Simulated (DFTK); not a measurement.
# Sc2C (P-3m1) in DFTK: reference runs

How does Sc2C come out in PBE? The cell is run as given.

Everything below comes from runs of DFTK 0.8.2. Logs are shortened: lines on timing, memory, paths and dates and some standing lists are left out, and cuts for length are marked.

### 1 Starting point

The structure is trigonal, space group P-3m1 (No. 164). The conventional cell has a = 3.333 Å, b = 3.333 Å, c = 5.650 Å, α = 90.00°, β = 90.00°, γ = 120.00°. Sc (site symmetry 3m) has 3 C at 2.28 Å as nearest neighbours. Around C (site symmetry -3m) lie 6 Sc at 2.28 Å.

The cell comes from a database or a generator and needn't be the stable form of this composition.

### 2 Single point, PBE

run.jl

```julia
using DFTK
using PseudoPotentialData
using Unitful, UnitfulAtomic
using LinearAlgebra, Printf
include("save.jl")
disable_threading()

# lattice vectors are the columns
lattice = austrip(1u"Å") * [  3.3328371529  -1.6664185764            0.0;
                      0.0   2.8863216411            0.0;
                      0.0            0.0     5.64986816]
symbols   = [:Sc, :Sc, :C]
positions = [[0.3333333333, 0.6666666667, 0.28243633],
             [0.6666666667, 0.3333333333, 0.71756367],
             [0.0, 0.0, 0.5]]
pseudopotentials = PseudoFamily("dojo.nc.sr.pbe.v0_4_1.standard.upf")
elements = Dict(s => ElementPsp(s, pseudopotentials) for s in unique(symbols))
atoms    = [elements[s] for s in symbols]

build_model(lattice, positions; symmetries=true) =
    model_DFT(lattice, atoms, positions;
              functionals=PBE(),
              temperature=austrip(0.05u"eV"),
              smearing=Smearing.FermiDirac(),
              symmetries)
Ecut  = 41.0  # hartree
kgrid = [9, 9, 5]
tol   = 1e-6
to_GPa = ustrip(uconvert(u"GPa", 1u"hartree/bohr^3"))

model = build_model(lattice, positions)
basis = PlaneWaveBasis(model; Ecut, kgrid)
display(basis)
scfres = self_consistent_field(basis;
                               tol,
                               nbandsalg=AdaptiveBands(model; n_bands_converge=18))
display(scfres.energies)
@printf "Fermi level: %.6f eV\n" ustrip(auconvert(u"eV", something(scfres.εF, NaN)))
forces = compute_forces_cart(scfres)
println("Forces (eV/Å)")
for (s, f) in zip(symbols, forces)
    @printf "%-3s %12.6f %12.6f %12.6f\n" s ustrip.(auconvert.(u"eV/Å", f))...
end
stress = compute_stresses_cart(scfres)
println("Stress (GPa)")
display(round.(stress * to_GPa; digits=4))
println("Levels at the first k-point (eV): ", round.(ustrip.(auconvert.(u"eV", scfres.eigenvalues[1][1:scfres.n_bands_converge])); digits=4))
save_scf!(scfres; forces, stress)
```

Potentials or basis: dojo.nc.sr.pbe.v0_4_1.standard.upf (PBE).

On the command line:

```
$ julia --threads=1 run.jl  # save.jl only writes the numbers to a file and isn't shown; printed stress counts tension as positive; times include loading and compiling
```

Log:

```text
PlaneWaveBasis discretization:

    Ecut                 : 41.0 Ha
    fft_size             : (40, 40, 64), 102400 total points
    kgrid                : MonkhorstPack([9, 9, 5])
    num.   red. kpoints  : 405
    num. irred. kpoints  : 50

    Discretized Model(gga_x_pbe+gga_c_pbe, 3D):
        lattice (in Bohr)    : [6.29815   , -3.14907  , 0         ]
                               [0         , 5.45436   , 0         ]
                               [0         , 0         , 10.6767   ]
        unit cell volume     : 366.77 Bohr³

        atoms                : CSc₂
        pseudopot. family    : PseudoFamily("dojo.nc.sr.pbe.v0_4_1.standard.upf")

        num. electrons       : 26
        spin polarization    : none
        temperature          : 0.0018375 Ha
        smearing             : DFTK.Smearing.FermiDirac()

        terms                : Kinetic()
                               AtomicLocal()
                               AtomicNonlocal()
                               Ewald(nothing)
                               PspCorrection()
                               Hartree()
                               Xc(gga_x_pbe, gga_c_pbe)
                               Entropy()
n     Energy            log10(ΔE)   log10(Δρ)   Diag   Δtime
---   ---------------   ---------   ---------   ----   ------
  1   -102.3985700303                   -0.44    7.1    12.7s
  2   -102.8482368399       -0.35       -0.90    5.3    7.77s
  3   -102.8581117668       -2.01       -1.15    4.1    7.62s
  4   -102.8608698264       -2.56       -1.78    4.0    7.35s
  5   -102.8613358391       -3.33       -2.22    2.1    4.96s
  6   -102.8614257216       -4.05       -2.95    3.8    7.20s
  7   -102.8614269872       -5.90       -3.03    3.6    7.02s
  8   -102.8614282220       -5.91       -3.76    2.0    5.65s
  9   -102.8614283165       -7.02       -4.19    5.1    7.21s
 10   -102.8614283235       -8.15       -4.46    2.2    6.01s
 11   -102.8614283264       -8.53       -5.42    3.4    6.10s
 12   -102.8614283265      -10.25       -5.80    5.1    8.44s
 13   -102.8614283265      -11.48       -6.04    2.3    5.76s
Energy breakdown (in Ha):
    Kinetic             39.4123444
    AtomicLocal         -89.4524194
    AtomicNonlocal      4.6278568
    Ewald               -66.4801546
    PspCorrection       2.2170353
    Hartree             25.1523297
    Xc                  -18.3375377
    Entropy             -0.0008829

    total               -102.861428326505
Fermi level: 7.114858 eV
Forces (eV/Å)
Sc      0.000001    -0.000000     0.063640
Sc     -0.000001     0.000000    -0.063640
C       0.000000    -0.000000    -0.000000
Stress (GPa)
3×3 StaticArraysCore.SMatrix{3, 3, Float64, 9} with indices SOneTo(3)×SOneTo(3):
 0.747   0.0    0.0
 0.0     0.747  0.0
 0.0    -0.0    0.008
Levels at the first k-point (eV): [-42.0029, -41.9427, -20.8411, -20.5052, -20.5052, -20.4612, -20.4567, -20.4567, -2.9191, 3.4131, 4.914, 5.7488, 5.7488, 8.9174, 9.0229, 9.0229, 9.7524, 9.7524]
```

Wall time 2.9 min (1 thread of AMD EPYC 9R45 (Zen 5), shared host); peak memory 2.3 GiB.

Results:

```
Free energy            : -2799.0021 eV
Pressure               : -0.5 GPa
Largest force          : 0.064 eV/Å
Band gap on the k mesh : none (metal or under the smearing width)
```

Forces in eV/Å, atoms in the order of the input:
```
Sc   0.000  0.000  0.064
Sc   0.000  0.000 -0.064
C    0.000  0.000  0.000
```

